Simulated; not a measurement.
# CuNi2: properties of a relaxed candidate, part 2 of 3

The task, for CuNi2: compute bands, density of states and charges, tighten the relaxation and compute its phonons.

DFT PBE, scalar-relativistic, plane waves, PAW.

**3. A stricter relaxation, on the response runs' mesh and smearing**

input.yaml reads:

```yaml
crystal:
  lattice:
    - [4.335296765, 0.0, 0.0]
    - [-2.1676483825, 3.7544771314, 0.0]
    - [0.0, 0.0, 4.1366542014]
  atoms:
    - { symbol: Cu, position: [0.3333333333, 0.6666666667, 0.5] }
    - { symbol: Cu, position: [0.6666666667, 0.3333333333, 0.5] }
    - { symbol: Ni, position: [0.0, 0.6722749039, 0.0], spin: 0.53 }
    - { symbol: Ni, position: [0.6722749039, 0.0, 0.0], spin: 0.53 }
    - { symbol: Ni, position: [0.3277250961, 0.3277250961, 0.0], spin: 0.53 }
    - { symbol: Ni, position: [0.0, 0.0, 0.5], spin: 0.43 }
basis:
  ecutwfc: 420
kpoints:
  mp_grid: { grid: [12, 12, 10] }
hamiltonian:
  xc: pbe
scf:
  occupations: { method: gaussian, width: 0.2 }
output:
  forces: true
  stress: true
  eigenvalues: true
  populations: true
  write_density: true
  write_potential: true
  elf: true
  volumetric_format: npy
magnetization:
  spin_polarized: true
relax:
  adjacent_minimum: "off"
  f_tol: 0.001
  max_steps: 60
  cell: { stress_tol: 0.01 }
```

Started as:

```sh
dft run input.yaml --threads 4 --pin off --max-ram 8192MiB --backend cpu --events-out ev --progress --plain --runs-dir out
```

The log of the run:

```text
Warning: RAYON_NUM_THREADS=4 ignored (pool sized by the plan → 4); use --threads N
Engine: dft, x86_64-unknown-linux-gnu
Pseudopotentials: kind: paw
Pseudopotential: Cu, paw, valence charge 19, recommended cutoff 420 eV (normal), Cu.paw
Pseudopotential: Ni, paw, valence charge 18, recommended cutoff 420 eV (normal), Ni.paw
Functional definition: PBE
  parameter kappa = 0.804
  parameter beta = 0.06672455060314922
  exchange = pbe_x(kappa = kappa, mu = beta*pi^2/3)
  correlation = pbe_c(beta = beta)
Crystal: 6 atoms, lattice volume = 67.331 Å³
Basis set: ecut = 420 eV, 1303 PW (Γ), exchange–correlation on 60×60×60 points (8 copies of the dense FFT grid, shifted against one another)
Bands: 68, of which v1, the nominal top of the filled ones, is band 55 counted from 1 (54 counted from 0)
Symmetry: 12 space group operations
Space group: P-62m (ITA 189), of the structure as read, at distance tolerance 4.1e-5 Å
Magnetic group: BNS 189.221 (UNI 1451), of the structure as read, at distance tolerance 4.1e-5 Å
k-points: 114 of 1440 (time reversal used)
Non-local potential: Cu, projectors of the file, l = 0: 3, l = 1: 2, l = 2: 3, l = 3: 1
Non-local potential: Ni, projectors of the file, l = 0: 3, l = 1: 2, l = 2: 3, l = 3: 1
PAW form: soft (Blöchl's): semilocal exchange-correlation on the pseudo side does not see the compensation charge
PAW one-centre angular grid: Cu, 590 points (default); XC on 64 Gauss nodes
PAW one-centre angular grid: Ni, 590 points (default); XC on 64 Gauss nodes
Initial density: superposition of atomic densities (chi_scale 0.1, normalization cell)
Starting moments: Σ|m| = 2.02 μB on 4 of 6 sites
Initial wavefunctions: pseudopotential atomic-orbital guess
Functional: x = pbe(κ = 0.804, μ = 0.2195149727645171), c = pbe(β = 0.06672455060314922)
SCF iter   1: F=—  HF=-36606.826919 eV  |F-HF|=—  |Δ(HF+E_count)|=         —  Δρ=2.10e-1 (↑1.74e-1 ↓2.10e-1)  dr2=8.26e1  dr2_m=2.12e-1  M=2.069 μB ∫|m|=2.176 μB  β_m=0.30  ethr=3.10e-3  ⟨swp⟩=4.6  Hψ=45990  notcnv=0  defer=115
Mixer restart at iter 1: flushing history
preconditioner: auto → Kerker (q_TF=auto, 2.961 Å⁻¹)  [metal: Δε(μ)=0.002 eV  Ē_g=8.403 eV  σ=0.200 eV  W_gap=0.00  n_scr=26 (ndim 8)  ℏωp=35.6 eV  f_vac=0.000  D(μ)=14.85/eV (n_scr^D=290)]
spin=Collinear: Kerker preconditioning applied to the charge; magnetization (m = ρ↑ − ρ↓) channel mixes plain (no charge-response kernel on spin).
SCF iter   2: F=—  HF=-36610.480349 eV  |F-HF|=—  |Δ(HF+E_count)|=    3.65e0  Δρ=7.87e-2 (↑6.51e-2 ↓7.87e-2)  dr2=5.73e0  dr2_m=6.91e-2  M=1.964 μB ∫|m|=2.157 μB  β_m=0.26  ethr=3.10e-3  ⟨swp⟩=3.0  Hψ=41046  notcnv=0  defer=975
SCF iter   3: F=—  HF=-36607.324704 eV  |F-HF|=—  |Δ(HF+E_count)|=    3.16e0  Δρ=2.14e-2 (↑2.14e-2 ↓1.87e-2)  dr2=1.70e0  dr2_m=3.75e-2  M=2.015 μB ∫|m|=2.209 μB  β_m=0.37  ethr=3.10e-3  ⟨swp⟩=2.8  Hψ=32892  notcnv=0  defer=1151
SCF iter   4: F=—  HF=-36608.502498 eV  |F-HF|=—  |Δ(HF+E_count)|=    1.18e0  Δρ=2.65e-2 (↑2.42e-2 ↓2.65e-2)  dr2=2.57e0  dr2_m=5.72e-3  M=1.953 μB ∫|m|=2.204 μB  β_m=0.46  ethr=1.54e-3  ⟨swp⟩=2.0  Hψ=23520  notcnv=0  defer=1151
SCF iter   5: F=—  HF=-36609.027732 eV  |F-HF|=—  |Δ(HF+E_count)|=   5.25e-1  Δρ=1.60e-2 (↑1.10e-2 ↓1.60e-2)  dr2=3.14e-1  dr2_m=6.60e-3  M=1.800 μB ∫|m|=2.122 μB  β_m=0.73  ethr=1.54e-3  ⟨swp⟩=2.1  Hψ=20782  notcnv=0  defer=1174
SCF iter   6: F=—  HF=-36609.034466 eV  |F-HF|=—  |Δ(HF+E_count)|=   6.73e-3  Δρ=1.51e-2 (↑1.46e-2 ↓1.51e-2)  dr2=3.76e-1  dr2_m=4.11e-4  M=1.714 μB ∫|m|=2.019 μB  β_m=0.70  ethr=2.85e-4  ⟨swp⟩=2.0  Hψ=25300  notcnv=0  defer=1208
SCF iter   7: F=—  HF=-36609.015079 eV  |F-HF|=—  |Δ(HF+E_count)|=         —  Δρ=4.87e-3 (↑3.27e-3 ↓4.87e-3)  dr2=3.02e-2  dr2_m=5.86e-4  M=1.753 μB ∫|m|=2.050 μB  β_m=0.70  ethr=2.85e-4  ⟨swp⟩=2.0  Hψ=22802  notcnv=0  defer=1214
Mixer restart at iter 7: flushing history
SCF iter   8: F=—  HF=-36609.022183 eV  |F-HF|=—  |Δ(HF+E_count)|=   7.10e-3  Δρ=8.45e-3 (↑4.74e-3 ↓8.45e-3)  dr2=7.79e-2  dr2_m=2.34e-3  M=1.736 μB ∫|m|=2.034 μB  β_m=0.70  ethr=2.75e-5  ⟨swp⟩=2.0  Hψ=30603  notcnv=0  defer=1216
SCF iter   9: F=—  HF=-36609.012196 eV  |F-HF|=—  |Δ(HF+E_count)|=   9.99e-3  Δρ=8.91e-4 (↑7.21e-4 ↓8.91e-4)  dr2=2.09e-3  dr2_m=2.02e-5  M=1.742 μB ∫|m|=2.042 μB  β_m=0.85  ethr=2.75e-5  ⟨swp⟩=2.0  Hψ=27756  notcnv=0  defer=1201
SCF iter  10: F=—  HF=-36609.012877 eV  |F-HF|=—  |Δ(HF+E_count)|=   6.81e-4  Δρ=2.00e-3 (↑1.71e-3 ↓2.00e-3)  dr2=6.65e-3  dr2_m=4.92e-5  M=1.734 μB ∫|m|=2.035 μB  β_m=0.85  ethr=1.90e-6  ⟨swp⟩=2.0  Hψ=28424  notcnv=0  defer=1210
SCF iter  11: F=—  HF=-36609.011738 eV  |F-HF|=—  |Δ(HF+E_count)|=   1.14e-3  Δρ=6.00e-4 (↑3.71e-4 ↓6.00e-4)  dr2=3.49e-4  dr2_m=2.85e-5  M=1.736 μB ∫|m|=2.037 μB  β_m=0.73  ethr=1.90e-6  ⟨swp⟩=2.0  Hψ=28181  notcnv=0  defer=1204
SCF iter  12: F=—  HF=-36609.011826 eV  |F-HF|=—  |Δ(HF+E_count)|=   8.76e-5  Δρ=3.71e-4 (↑1.87e-4 ↓3.71e-4)  dr2=1.27e-4  dr2_m=1.12e-5  M=1.739 μB ∫|m|=2.040 μB  β_m=0.86  ethr=3.17e-7  ⟨swp⟩=2.0  Hψ=21403  notcnv=0  defer=1205
SCF iter  13: F=—  HF=-36609.011904 eV  |F-HF|=—  |Δ(HF+E_count)|=   7.85e-5  Δρ=2.60e-4 (↑2.45e-4 ↓2.60e-4)  dr2=8.40e-5  dr2_m=6.04e-7  M=1.739 μB ∫|m|=2.041 μB  β_m=0.63  ethr=1.15e-7  ⟨swp⟩=2.0  Hψ=24589  notcnv=0  defer=1204
SCF iter  14: F=—  HF=-36609.011864 eV  |F-HF|=—  |Δ(HF+E_count)|=   4.00e-5  Δρ=8.55e-5 (↑4.53e-5 ↓8.55e-5)  dr2=6.78e-6  dr2_m=7.79e-7  M=1.740 μB ∫|m|=2.041 μB  β_m=0.70  ethr=7.64e-8  ⟨swp⟩=2.0  Hψ=22410  notcnv=0  defer=1205
SCF iter  15: F=—  HF=-36609.011870 eV  |F-HF|=—  |Δ(HF+E_count)|=   5.27e-6  Δρ=2.75e-5 (↑1.83e-5 ↓2.75e-5)  dr2=5.38e-7  dr2_m=1.25e-7  M=1.741 μB ∫|m|=2.042 μB  β_m=0.85  ethr=6.16e-9  ⟨swp⟩=2.0  Hψ=22333  notcnv=0  defer=1205
SCF iter  16: F=—  HF=-36609.011870 eV  |F-HF|=—  |Δ(HF+E_count)|=   2.62e-7  Δρ=3.39e-5 (↑1.54e-5 ↓3.39e-5)  dr2=1.24e-6  dr2_m=6.48e-8  M=1.741 μB ∫|m|=2.042 μB  β_m=0.85  ethr=4.89e-10  ⟨swp⟩=2.2  Hψ=22572  notcnv=0  defer=1205
SCF iter  17: F=—  HF=-36609.011870 eV  |F-HF|=—  |Δ(HF+E_count)|=   8.69e-8  Δρ=1.91e-5 (↑9.73e-6 ↓1.91e-5)  dr2=3.61e-7  dr2_m=1.65e-8  M=1.741 μB ∫|m|=2.042 μB  β_m=0.69  ethr=4.89e-10  ⟨swp⟩=2.0  Hψ=27064  notcnv=0  defer=1205
SCF iter  18: F=—  HF=-36609.011870 eV  |F-HF|=—  |Δ(HF+E_count)|=   3.60e-8  Δρ=8.57e-6 (↑3.81e-6 ↓8.57e-6)  dr2=6.56e-8  dr2_m=4.45e-9  M=1.741 μB ∫|m|=2.042 μB  β_m=0.84  ethr=3.29e-10  ⟨swp⟩=1.1  Hψ=15534  notcnv=0  defer=1205
SCF iter  19: F=—  HF=-36609.011870 eV  |F-HF|=—  |Δ(HF+E_count)|=   3.41e-9  Δρ=3.94e-6 (↑1.77e-6 ↓3.94e-6)  dr2=1.49e-8  dr2_m=8.52e-10  M=1.741 μB ∫|m|=2.042 μB  β_m=0.70  ethr=5.97e-11  ⟨swp⟩=1.0  Hψ=15513  notcnv=0  defer=1205
SCF iter  20: F=-36609.011870 eV  HF=-36609.011870 eV  |F-HF|=1.49e-8  |Δ(HF+E_count)|=  3.49e-10  Δρ=3.79e-6 (↑1.59e-6 ↓3.79e-6)  dr2=1.57e-8  dr2_m=8.70e-10  M=1.741 μB ∫|m|=2.042 μB  ethr=1.36e-11  ⟨swp⟩=11.2  Hψ=103395  notcnv=0
SCF 1 converged in 20 iterations: F = -36609.011870 eV  dr2 = 1.57e-8
relax step   1: F+E_penalty+E_count = -36609.01186972 eV  Δ(F+E_penalty+E_count) = +0.000e0 eV  max|allowed force component| = 3.322e-2 eV/Å  Δτ_max = 0.0000 Å  P = +0.189 GPa  Ω = 67.331 Å³  (20 SCF iters, dr2 threshold 1.00e-7 eV, accepted)
[... 15 lines left out ...]
relax step   2: F+E_penalty+E_count = -36609.01199155 eV  Δ(F+E_penalty+E_count) = -1.218e-4 eV  max|allowed force component| = 2.363e-2 eV/Å  Δτ_max = 0.0008 Å  P = +0.097 GPa  Ω = 67.364 Å³  energy of the carried Pulay correction = -1.696e-5 eV  (7 SCF iters, dr2 threshold 2.32e-7 eV, accepted)
[... 15 lines left out ...]
relax step   3: F+E_penalty+E_count = -36609.01208581 eV  Δ(F+E_penalty+E_count) = -9.425e-5 eV  max|allowed force component| = 1.209e-3 eV/Å  Δτ_max = 0.0020 Å  P = +0.004 GPa  Ω = 67.395 Å³  energy of the carried Pulay correction = -3.274e-5 eV  (10 SCF iters, dr2 threshold 7.13e-8 eV, accepted)
[... 13 lines left out ...]
relax step   4: F+E_penalty+E_count = -36609.01208514 eV  Δ(F+E_penalty+E_count) = +6.662e-7 eV  max|allowed force component| = 1.086e-4 eV/Å  Δτ_max = 0.0001 Å  P = -0.002 GPa  Ω = 67.397 Å³  energy of the carried Pulay correction = -3.370e-5 eV  (8 SCF iters, dr2 threshold 2.51e-10 eV, accepted)
[... 15 lines left out ...]
relax step   5: F+E_penalty+E_count = -36609.01212266 eV  Δ(F+E_penalty+E_count) = -3.752e-5 eV  max|allowed force component| = 1.038e-4 eV/Å  Δτ_max = 0.0000 Å  P = -0.003 GPa  Ω = 67.397 Å³  stress off target by 4.18e-3 GPa  SCF on the basis re-selected at this cell (its energy is not comparable with the rows above)  (11 SCF iters)
basis re-selected at this cell: Δ(F+E_penalty+E_count) = -3.752e-5 eV, ΔP = -0.001 GPa vs the last step (what re-selecting the basis moved, of the pressure what is left beyond the Pulay correction that the steps carried, after the strain that the cell walked since its last selection, with what the two solves' SCF thresholds leave and, on support functions, any second-order correction that the steps lacked; it is no measure of the basis error at this ecutwfc). This SCF's stress stands 4.18e-3 GPa from its target on what of the cell is left free (relax.cell.stress_tol is 1.00e-2 GPa) and its largest allowed force component is 1.04e-4 eV/Å (relax.f_tol is 1.00e-3 eV/Å): within both
SCF converged after 11 iterations
Magnetization: 1.7432 μB (55.8716 up, 54.1284 down)
Absolute magnetization: 2.0472 μB (∫|ρ↑−ρ↓|, with the PAW one-centre terms)
Spin contamination: 0.0336 ħ² per cell (⟨S²⟩ above its minimum at these occupations)
Per-site moments (μB) at R_I (Å): [(0.013182480080849796, 1.0333112250771133), (0.013182480080849745, 1.0333112250771133), (0.4745433465119625, 1.0179630297344646), (0.47454334651196284, 1.0179630297344644), (0.47454334651196267, 1.0179630297344644), (0.41309751278692636, 1.0333112250771133)]
Free energy (F): -36609.012123 eV
Harris-Foulkes:  -36609.012123 eV  (|F-HF|=0.00e0)
Internal energy: -36608.834732 eV  (E = F + TS)
E sigma→0 (E₀):  -36608.923427 eV
Entropy (-TS):   -0.177391 eV (-29.565 meV/atom)
Fermi energy:    17.415255 eV
--- Per-component energies (eV) ---
  E_band       = -1858.954789
  E_kinetic    = 1729.569171
  E_local      = -21902.005895  (includes V_loc(G=0)·N_el)
  E_nonlocal   = 3325.485493
  E_hartree    = 9332.549101
  E_xc         = -517.852251
  E_vxc        = -667.918463  (∫ρ·V_xc dr)
  E_paw        = -9847.142458  (= ΣΔE_a)
  E_vpaw       = -3009.185801  (= ΣTr[D̂ρ^β])
  E_aug_tail   = 0.002457  (compensation charges beyond the density's cutoff)
  E_ewald      = -18729.440349
  E_smearing   = -0.177391  (= −TS)
  E_closure    = -0.000000  (closes the sum)
  Σ components = -36609.012123   (vs F -36609.012123, Δ=0.00e0)
--- Forces (eV/Å), atoms counted from 1 ---
  atom   1  Cu    -0.00000000     0.00000000    -0.00000000
  atom   2  Cu    -0.00000000     0.00000000    -0.00000000
  atom   3  Ni     0.00005192    -0.00008992     0.00000000
  atom   4  Ni    -0.00010383     0.00000000     0.00000000
  atom   5  Ni     0.00005192     0.00008992     0.00000000
  atom   6  Ni    -0.00000000     0.00000000     0.00000000
  max |Σ_I F_I| component: 5.09e-17 eV/Å
--- Stress (GPa, compression-positive) ---
       -0.002329      -0.000000       0.000000
       -0.000000      -0.002329       0.000000
        0.000000       0.000000      -0.004183
  P = ⅓ Tr σ = -0.0029 GPa (-0.029 kbar)
--- Band table (eV; the first three rows and the last of 228) ---
  k-point 0 ↑: bands = ["-95.0068", "-94.9977", "-85.8275", "-85.8038", "-85.8038", "-85.6898", "-52.3951", "-52.3951", "-52.3769", "-52.3670", "-52.3470", "-52.3470", "-46.3389", "-46.3024", "-46.3024", "-46.2455", "-46.2381", "-46.1732", "-46.1732", "-46.0906", "-46.0906", "-46.0852", "-46.0243", "-46.0243", "8.3907", "12.6947", "13.6964", "13.6964", "13.7884", "13.7884", "13.8294", "14.0115", "14.0922", "14.0922", "14.6164", "14.6164", "15.0110", "15.0110", "15.0631", "15.1227", "15.3037", "15.5311", "15.5311", "15.7092", "15.7092", "15.7230", "15.7230", "16.2327", "16.6619", "16.6619", "16.6832", "16.7067", "16.7067", "16.8760", "16.8887", "16.8887", "21.5185", "21.5185", "21.9590", "22.1142", "22.1142", "22.1693", "22.4791", "28.8725", "28.8725", "29.3418", "29.6279", "29.6279"]
[... 3 lines left out ...]
--- Relaxed structure (4 steps of the walk, 4 accepted, 1 SCFs on fresh bases) ---
  F+E_penalty+E_count = -36609.01212266 eV   max|allowed force component| = 1.038e-4 eV/Å   (the final SCF, on the basis selected at the relaxed cell)
  cell:  # Å, volume = 67.3970 Å³
    - [4.338781919672243, -5.472959216502862e-34, -5.301929240987148e-34]
    - [-2.1693909598361216, 3.7574953639167767, 1.1850590419470921e-20]
    - [-5.058995741057593e-34, 1.305688992950903e-20, 4.134034371961071]
  atoms:
    - { symbol: Cu, position: [0.3333333333333333, 0.6666666666666667, 0.5] }
    - { symbol: Cu, position: [0.6666666666666667, 0.33333333333333326, 0.5] }
    - { symbol: Ni, position: [5.551115123125783e-17, 0.6716178033523584, -1.1035475574588399e-20] }
    - { symbol: Ni, position: [0.6716178033523583, 1.2633941661095048e-20, 2.5708767241828994e-35] }
    - { symbol: Ni, position: [0.32838219664764157, 0.3283821966476416, 1.1035475574588504e-20] }
    - { symbol: Ni, position: [3.7577869197514593e-20, 1.2633941661094812e-20, 0.5] }
--- Löwdin populations: 6 sites ---
  site symbol       q [e]    m [muB]
     0     Cu     18.7612     0.0217
     1     Cu     18.7612     0.0217
     2     Ni     17.8254     0.4633
     3     Ni     17.8254     0.4633
     4     Ni     17.8254     0.4633
     5     Ni     17.8122     0.4102
  spilling = 0.010813 (of n_electrons = 110.000000)
```

Run time: 6.8 min. Hardware: 4 threads of Intel Xeon at 2.50GHz (Skylake/Cascade Lake), shared host; peak memory 1.1 GiB.

Step by step:

```
step  E - E(step 1) (eV/cell)  largest force component (eV/Å)  pressure (GPa)  volume (Å³)
   1                   0.0000                          0.0332            0.19        67.33
   2                  -0.0001                          0.0236            0.10        67.36
   3                  -0.0002                          0.0012            0.00        67.40
   4                  -0.0002                          0.0001            0.00        67.40
   5                  -0.0003                          0.0001            0.00        67.40
```

Step 1 is the start. Step 5 repeats the geometry before it on a plane-wave basis chosen anew for that cell, so its energy need not be comparable with the rows above.

|  | before | after | change |
| --- | --- | --- | --- |
| a (Å) | 4.335 | 4.339 | +0.1 % |
| b (Å) | 4.335 | 4.339 | +0.1 % |
| c (Å) | 4.137 | 4.134 | -0.1 % |
| volume (Å³/atom) | 11.22 | 11.23 | +0.1 % |
| shortest distance (Å) | 2.461 | 2.468 | +0.3 % |
| space group (0.01 Å) | P-62m | P-62m | same |

The run keeps the 12 symmetry operations of the start, so it could not have lowered the symmetry.

Per atom:

```
atom  moment in the atom's sphere (μB)  Löwdin electrons
 Cu1                              0.01             18.76
 Cu2                              0.01             18.76
 Ni3                              0.47             17.83
 Ni4                              0.47             17.83
 Ni5                              0.47             17.83
 Ni6                              0.41             17.81
```

The Löwdin counts miss 1.19 of the 110 electrons, which the atomic orbitals do not span, so they are no charges.

Density in a lattice plane of the grid's cell (edges 4.34 and 4.34 Å, at 0.500 of the third edge), which holds Cu and Ni.

Values in e/Å³, 12 rows by 12 columns:
```
18.69  3.81  0.56  0.27  0.32  0.47  0.47  0.33  0.28  0.52  3.50 16.83
 2.02  0.57  0.32  0.55  1.96  3.49  1.68  0.48  0.31  0.49  1.68  3.50
 0.36  0.29  0.55  4.35 20.41 18.66  3.00  0.50  0.27  0.33  0.49  0.52
 0.25  0.33  1.96 20.41 54.08 19.99  1.64  0.32  0.23  0.27  0.31  0.28
 0.28  0.48  3.49 18.66 19.99  3.68  0.47  0.27  0.32  0.50  0.48  0.33
 0.29  0.46  1.67  3.00  1.65  0.48  0.29  0.47  1.64  3.00  1.68  0.47
 0.27  0.32  0.47  0.50  0.34  0.29  0.48  3.68 19.99 18.66  3.49  0.47
 0.23  0.27  0.31  0.29  0.25  0.34  1.65 19.99 54.08 20.41  1.96  0.32
 0.34  0.52  0.50  0.35  0.29  0.50  3.00 18.66 20.41  4.35  0.55  0.27
 2.01  3.50  1.69  0.50  0.31  0.47  1.67  3.49  1.96  0.55  0.32  0.56
18.69 16.82  3.50  0.52  0.27  0.32  0.46  0.48  0.33  0.29  0.57  3.81
55.38 18.69  2.01  0.34  0.23  0.27  0.29  0.28  0.25  0.36  2.02 18.69
```
Columns run along the first of these edges and rows up along the second, over one cell in 12 and 12 even steps from the bottom left corner. Atoms in the plane (fractional): Cu at (0.33, 0.67), Cu at (0.67, 0.33), Ni at (0.00, 0.00).

ELF in the same plane.

Ten even steps from ' ' (0.17) to '@' (0.87):
```
**==::..      ..              ....      ..--==**
--::..                                  ..::--==
..                                      ....::::
                ..::::..                        
            ..--++**++::                        
....      ..--##@@@@**::        ....          ..
....      ::**@@@@%%==..      ....          ....
..      ..--**####==..                          
          ::----::..                            
                                                
                              ..::----::        
..                ..        ..==####**--..      
....          ......      ..==%%@@@@**::        
..            ....        ::**@@@@##--..      ..
                ..        ::++**++--..          
                          ..::::..              
..::::....                                      
--==--::..                                  ..::
****==--..      ..              ....      ..::==
##**==::..      ....        ........    ..::==**
```
Columns run along the first of these edges and rows up along the second, over one cell in 24 and 20 even steps from the bottom left corner. Atoms in the plane (fractional): Cu at (0.33, 0.67), Cu at (0.67, 0.33), Ni at (0.00, 0.00).

Both are smooth fields of the valence electrons: close to the nuclei they are not physical.

Spin density (up less down) in a lattice plane of the grid's cell (edges 4.34 and 4.34 Å, at 0.500 of the third edge), which holds Cu and Ni.

Ten even steps from ' ' (0.00 e/Å³) to '@' (1.62 e/Å³):
```
**::                                      ..--**
..                                          ..::
                                                
                                                
                                                
                                                
                                                
                                                
                                                
                                                
                                                
                                                
                                                
                                                
                                                
                                                
                                                
..::..                                          
****--..                                      ::
@@**::                                      ::**
```
Columns run along the first of these edges and rows up along the second, over one cell in 24 and 20 even steps from the bottom left corner. Atoms in the plane (fractional): Cu at (0.33, 0.67), Cu at (0.67, 0.33), Ni at (0.00, 0.00).

**4. A further run, with the input changed**

input.yaml reads:

```yaml
crystal:
  lattice:
    - [4.3387819197, 0.0, 0.0]
    - [-2.1693909598, 3.7574953639, 0.0]
    - [0.0, 0.0, 4.134034372]
  atoms:
    - { symbol: Cu, position: [0.3333333333, 0.6666666667, 0.5] }
    - { symbol: Cu, position: [0.6666666667, 0.3333333333, 0.5] }
    - { symbol: Ni, position: [0.0, 0.6716178034, 0.0], spin: 0.53 }
    - { symbol: Ni, position: [0.6716178034, 0.0, 0.0], spin: 0.53 }
    - { symbol: Ni, position: [0.3283821966, 0.3283821966, 0.0], spin: 0.53 }
    - { symbol: Ni, position: [0.0, 0.0, 0.5], spin: 0.43 }
basis:
  ecutwfc: 420
kpoints:
  mp_grid: { grid: [12, 12, 10] }
hamiltonian:
  xc: pbe
scf:
  occupations: { method: gaussian, width: 0.2 }
  max_iter: 75
output:
  forces: true
  eigenvalues: true
  stress: true
magnetization:
  spin_polarized: true
accuracy: 2.5
```

Started as:

```sh
dft run input.yaml --threads 4 --pin off --max-ram 8192MiB --backend cpu --events-out ev --progress --plain --runs-dir out
```

The log of the run:

```text
Error: YAML parse error: error: line 28 column 1: unknown variant `2.5`, expected one of low, medium, high
  --> <input>:28:1
   |
26 | magnetization:
27 |   spin_polarized: true
28 | accuracy: 2.5
   | ^ unknown variant `2.5`, expected one of low, medium, high
```

Wall time 0.07 s (4 threads of Intel Xeon at 2.50GHz (Skylake/Cascade Lake), shared host); peak memory 0.028 GiB.

**5. Reading the log**

The run ended at the input check. Its message: «line 28 column 1: unknown variant `2.5`, expected one of low, medium, high»

The suspect setting: accuracy is 2.5. A value is not one that its key takes.

What to do: delete accuracy (the default then holds).

[end of part 2 of 3]
